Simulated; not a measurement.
# C7H3F5: one molecule under many settings, part 2 of 2

Gaussian basis; the settings change from run to run.

## 8. B97M-V/cc-pVTZ

The input, in.yaml:

```yaml
crystal:
  periodic: [false, false, false]
  atoms:
    - {symbol: C, position_ang: [-1.162808, -1.784192, -0.701314]}
    - {symbol: C, position_ang: [-0.385487, -0.594375, -0.238179]}
    - {symbol: C, position_ang: [-0.861611, 0.697319, -0.404529]}
    - {symbol: F, position_ang: [-2.037549, 0.893064, -0.997448]}
    - {symbol: C, position_ang: [-0.156459, 1.809240, 0.022728]}
    - {symbol: F, position_ang: [-0.643916, 3.027875, -0.156857]}
    - {symbol: C, position_ang: [1.069529, 1.640162, 0.643607]}
    - {symbol: F, position_ang: [1.754989, 2.692648, 1.058642]}
    - {symbol: C, position_ang: [1.574598, 0.364223, 0.828206]}
    - {symbol: F, position_ang: [2.747367, 0.196974, 1.421141]}
    - {symbol: C, position_ang: [0.844101, -0.726495, 0.389155]}
    - {symbol: F, position_ang: [1.356382, -1.940234, 0.581758]}
    - {symbol: H, position_ang: [-1.826846, -2.147367, 0.087838]}
    - {symbol: H, position_ang: [-0.493103, -2.599345, -0.972319]}
    - {symbol: H, position_ang: [-1.779195, -1.529474, -1.562429]}
basis:
  gaussian: {orbitals: cc-pVTZ}
hamiltonian: {xc: {name: B97M-V}}
```

Launch:

```
$ dft run in.yaml --threads 4 --pin off --events-out ev --progress --plain --max-ram 66560MiB --backend cuda --devices 0, --max-vram 37GiB
```

What it wrote:

```text
Functional definition: B97M-V
  name "B97M-V"
  cite "Mardirossian & Head-Gordon, J. Chem. Phys. 142, 074111 (2015) doi:10.1063/1.4907719"
  cite "Becke, J. Chem. Phys. 107, 8554 (1997) doi:10.1063/1.475007"
  cite "Vydrov & Van Voorhis, J. Chem. Phys. 133, 244103 (2010) doi:10.1063/1.3521275"
  # Of w^i u^j: cxij and so on, Table III.
  parameter cx00 = 1.000
  parameter cx01 = 1.308
  parameter cx02 = 1.901
  parameter cx10 = 0.416
  parameter cx11 = 3.070
  parameter css00 = 1.000
  parameter css02 = -1.855
  parameter css10 = -5.668
  parameter css32 = -20.497
  parameter css42 = -20.364
  parameter cos00 = 1.000
  parameter cos01 = 1.573
  parameter cos03 = -6.298
  parameter cos10 = 2.535
  parameter cos32 = -6.427
  parameter b = 6.0
  parameter c = 0.01
  gx(w, u) = cx00 + cx01*u + cx02*u^2 + (cx10 + cx11*u)*w
  gss(w, u) = css00 + css02*u^2 + css10*w + (css32*w^3 + css42*w^4)*u^2
  gos(w, u) = cos00 + cos01*u + cos03*u^3 + cos10*w + cos32*w^3*u^2
  exchange = spin_sum(e_x_unif_s*gx(b97_w, b97_u_x))
  correlation = spin_sum(e_c_pw_mod_same_spin*gss(b97_w, b97_u_same))
      + integral(e_c_pw_mod_opposite_spin*gos(b97_w_opposite, b97_u_opposite)) + vv10(b, c)
2058 factors; their error is unknown
mean field evaluation 1: about -20886.0153 eV, gradient 6.2e1 eV
mean field evaluation 2: about -20881.5310 eV, gradient 7.0e1 eV
mean field evaluation 4: about -20894.2233 eV, gradient 5.7e0 eV
mean field evaluation 8: about -20894.3080 eV, gradient 4.6e-1 eV
mean field evaluation 16: about -20894.2246 eV, gradient 1.8e-3 eV
mean field -20894.22457533 eV, -767.8485905294 hartree, gradient 5.4e-5 eV, S^2 0.000000; 0 other end points of the search recorded, 0 dependent functions left out
reference -20894.22462615 eV, -767.8485923969 hartree; 45, 45 occupied and 357, 357 virtual orbitals, 2058 factors
Total energy: -20894.22462615 eV, -767.8485923969 hartree
```

It took 6 s on 1 × H100 (card shared with other runs) with 4 threads of AMD EPYC 7R13, shared host.

## 9. SPW92/def2-mTZVP

Set apart from the defaults: finite nuclei.

Edit in.yaml of step 8 so:

```diff
@@ -19,3 +19,4 @@
 basis:
-  gaussian: {orbitals: cc-pVTZ}
-hamiltonian: {xc: {name: B97M-V}}
+  gaussian: {orbitals: def2-mTZVP, nuclear_model: gaussian}
+hamiltonian: {xc: {name: SPW92}}
+output: {forces: true}
```

Launch:

```
$ dft run in.yaml --threads 4 --pin off --events-out ev --progress --plain --max-ram 66560MiB --backend cpu
```

What it wrote:

```text
Functional definition: SPW92
  name "SPW92"
  cite "Dirac, Proc. Camb. Phil. Soc. 26, 376 (1930) doi:10.1017/S0305004100016108"
  cite "Slater, Phys. Rev. 81, 385 (1951) doi:10.1103/PhysRev.81.385"
  cite "Perdew & Wang, Phys. Rev. B 45, 13244 (1992) doi:10.1103/PhysRevB.45.13244"
  exchange = slater_x
  correlation = pw_c
2135 factors; their error is unknown
mean field evaluation 1: about -20733.1073 eV, gradient 8.0e1 eV
mean field evaluation 2: about -20714.6972 eV, gradient 1.1e2 eV
mean field evaluation 4: about -20746.9087 eV, gradient 1.0e1 eV
mean field evaluation 8: about -20747.1567 eV, gradient 1.5e-1 eV
mean field evaluation 16: about -20747.0921 eV, gradient 3.3e-3 eV
mean field -20747.09212683 eV, -762.4415727769 hartree, gradient 6.3e-5 eV, S^2 0.000000; 0 other end points of the search recorded, 0 dependent functions left out
the calculation of the forces begins
reference -20747.09216342 eV, -762.4415741215 hartree; 45, 45 occupied and 192, 192 virtual orbitals, 2135 factors
Total energy: -20747.09216342 eV, -762.4415741215 hartree
Atom 0 at    -1.162808    -1.784192    -0.701314 Å, force     0.358088     0.561576     0.238938 eV/Å
Atom 1 at    -0.385487    -0.594375    -0.238179 Å, force    -0.131930    -0.205786    -0.085474 eV/Å
Atom 2 at    -0.861611     0.697319    -0.404529 Å, force     0.018653    -0.085399     0.007889 eV/Å
Atom 3 at    -2.037549     0.893064    -0.997448 Å, force    -0.097453     0.004455    -0.057186 eV/Å
Atom 4 at    -0.156459     1.809240     0.022728 Å, force     0.002405    -0.014242     0.002843 eV/Å
Atom 5 at    -0.643916     3.027875    -0.156857 Å, force    -0.034876     0.088184    -0.011953 eV/Å
Atom 6 at     1.069529     1.640162     0.643607 Å, force    -0.012774    -0.022540    -0.012467 eV/Å
Atom 7 at     1.754989     2.692648     1.058642 Å, force     0.055015     0.084872     0.034017 eV/Å
Atom 8 at     1.574598     0.364223     0.828206 Å, force    -0.013938    -0.000267    -0.004706 eV/Å
Atom 9 at     2.747367     0.196974     1.421141 Å, force     0.084351    -0.011320     0.043527 eV/Å
Atom 10 at     0.844101    -0.726495     0.389155 Å, force    -0.079394    -0.003850    -0.037908 eV/Å
Atom 11 at     1.356382    -1.940234     0.581758 Å, force     0.036187    -0.107021     0.005032 eV/Å
Atom 12 at    -1.826846    -2.147367     0.087838 Å, force    -0.193648    -0.113334     0.216816 eV/Å
Atom 13 at    -0.493103    -2.599345    -0.972319 Å, force     0.213234    -0.261472    -0.073798 eV/Å
Atom 14 at    -1.779195    -1.529474    -1.562429 Å, force    -0.203920     0.086144    -0.265570 eV/Å
Dipole moment:    -0.233089    -0.353152    -0.132252 e Å
```

Run time: 2.6 s. Hardware: 4 threads of AMD EPYC 7R13, shared host.

Largest force 0.708 eV/Å, dipole 2.13 D.

## 10. BLYP/STO-3G

This run has density fitting with cc-pVTZ-jkfit, a point charge of 2.00 e beside it, D4 dispersion, relativity set to scalar.

Edit in.yaml of step 9 so:

```diff
@@ -19,4 +19,4 @@
 basis:
-  gaussian: {orbitals: def2-mTZVP, nuclear_model: gaussian}
-hamiltonian: {xc: {name: SPW92}}
+  gaussian: {orbitals: STO-3G, fitting: {mean_field: cc-pVTZ-jkfit}, point_charges: [{charge: 2.00, position_ang: [6.853, 0.397, 0.174]}]}
+hamiltonian: {xc: {name: BLYP}, dispersion: d4, pseudopotentials: {relativity: scalar}}
 output: {forces: true}
```

Same command.

What it wrote:

```text
Functional definition: BLYP
  name "BLYP"
  cite "Becke, Phys. Rev. A 38, 3098 (1988) doi:10.1103/PhysRevA.38.3098"
  cite "Lee, Yang & Parr, Phys. Rev. B 37, 785 (1988) doi:10.1103/PhysRevB.37.785"
  parameter beta = 0.0042
  parameter a = 0.04918
  parameter b = 0.132
  parameter c = 0.2533
  parameter d = 0.349
  exchange = b88_x(beta = beta)
  correlation = lyp_c(a = a, b = b, c = c, d = d)
1038 factors; integrals over basis functions are off by at most 8.1e-4 eV
mean field evaluation 1: about -20606.1666 eV, gradient 1.6e1 eV
mean field evaluation 2: about -20604.5746 eV, gradient 2.6e1 eV
mean field evaluation 4: about -20607.0203 eV, gradient 2.8e0 eV
mean field evaluation 8: about -20607.0528 eV, gradient 2.3e-1 eV
mean field evaluation 16: about -20607.0530 eV, gradient 1.1e-5 eV
mean field -20607.05301469 eV, -757.2952303277 hartree, gradient 1.1e-5 eV, S^2 0.000000; 0 other end points of the search recorded, 0 dependent functions left out
the calculation of the forces begins
reference -20607.05326314 eV, -757.2952394581 hartree; 45, 45 occupied and 18, 18 virtual orbitals, 1038 factors
Total energy: -20608.03910390 eV, -757.3314684379 hartree
Relativity: scalar
Atom 0 at    -1.162808    -1.784192    -0.701314 Å, force    -0.406896    -0.624333    -0.165044 eV/Å
Atom 1 at    -0.385487    -0.594375    -0.238179 Å, force    -0.207875    -0.472046    -0.201727 eV/Å
Atom 2 at    -0.861611     0.697319    -0.404529 Å, force    -0.726526    -0.887436    -0.402464 eV/Å
Atom 3 at    -2.037549     0.893064    -0.997448 Å, force    -2.720903     0.429778    -1.384068 eV/Å
Atom 4 at    -0.156459     1.809240     0.022728 Å, force     0.216146     0.162583     0.110612 eV/Å
Atom 5 at    -0.643916     3.027875    -0.156857 Å, force    -1.367940     3.299502    -0.502969 eV/Å
Atom 6 at     1.069529     1.640162     0.643607 Å, force    -0.206749    -0.330146    -0.114134 eV/Å
Atom 7 at     1.754989     2.692648     1.058642 Å, force     2.128277     3.199943     1.280671 eV/Å
Atom 8 at     1.574598     0.364223     0.828206 Å, force    -0.824573     0.278601    -0.446730 eV/Å
Atom 9 at     2.747367     0.196974     1.421141 Å, force     3.971990    -0.609285     1.919684 eV/Å
Atom 10 at     0.844101    -0.726495     0.389155 Å, force    -0.638810    -0.559931    -0.318715 eV/Å
Atom 11 at     1.356382    -1.940234     0.581758 Å, force     1.358098    -3.173518     0.490054 eV/Å
Atom 12 at    -1.826846    -2.147367     0.087838 Å, force    -0.478389    -0.288248     0.495051 eV/Å
Atom 13 at    -0.493103    -2.599345    -0.972319 Å, force     0.453895    -0.600918    -0.193592 eV/Å
Atom 14 at    -1.779195    -1.529474    -1.562429 Å, force    -0.454247     0.179955    -0.608468 eV/Å
Dipole moment:    -0.406655    -0.055613    -0.171872 e Å
```

Wall time 1.1 s (4 threads of AMD EPYC 7R13, shared host).

Largest force 4.453 eV/Å, dipole 2.14 D.

## 11. All runs side by side

| level | charge | multiplicity | geometry | functions | energy (eV) | time |
| --- | --- | --- | --- | --- | --- | --- |
| PBE-QIDH/def2-TZVPD | 0 | 1 | relaxed | 486 | -20875.280 | 9 s |
| SVWN5/def2-TZVP | 0 | 1 | shaken | 390 | -20745.165 | 7.5 s |
| B3LYP/6-31G* | 0 | 1 | relaxed | 186 | -20890.891 | 11 s |
| SPW92/aug-cc-pVDZ | 0 | 1 | shaken | 303 | -20740.592 | 3.8 s |
| r2SCAN/cc-pVTZ | 0 | 1 | scaled | 402 | -20864.654 | 6 s |
| r2SCANh/def2-SVPD | 0 | 3 | relaxed | 279 | -20861.379 | 19 s |
| B97M-V/cc-pVTZ | 0 | 1 | relaxed | 402 | -20894.225 | 6 s |
| SPW92/def2-mTZVP | 0 | 1 | relaxed | 237 | -20747.092 | 2.6 s |
| BLYP/STO-3G | 0 | 1 | relaxed, point charge | 63 | -20608.039 | 1.1 s |

## 12. Results

This closing draws on all 2 parts.

```
                                         quantity                    value
                                             runs                        9
                                         quickest       BLYP/STO-3G, 1.1 s
                                          slowest  r2SCANh/def2-SVPD, 19 s
spread of total energies, same state and geometry                 147.1 eV
```

**Reading.** Run time spans a factor of 17, from BLYP/STO-3G to r2SCANh/def2-SVPD. The jobs differ in tasks and options as well as level. The totals spread over 147 eV; they can't be compared across methods or bases. At the PBE0-D4/def2-TZVP geometry and in the same state, runs without warnings or point charges leave forces up to 0.71 eV/Å (SPW92/def2-mTZVP), against 14.1 eV/Å where the atoms were moved.
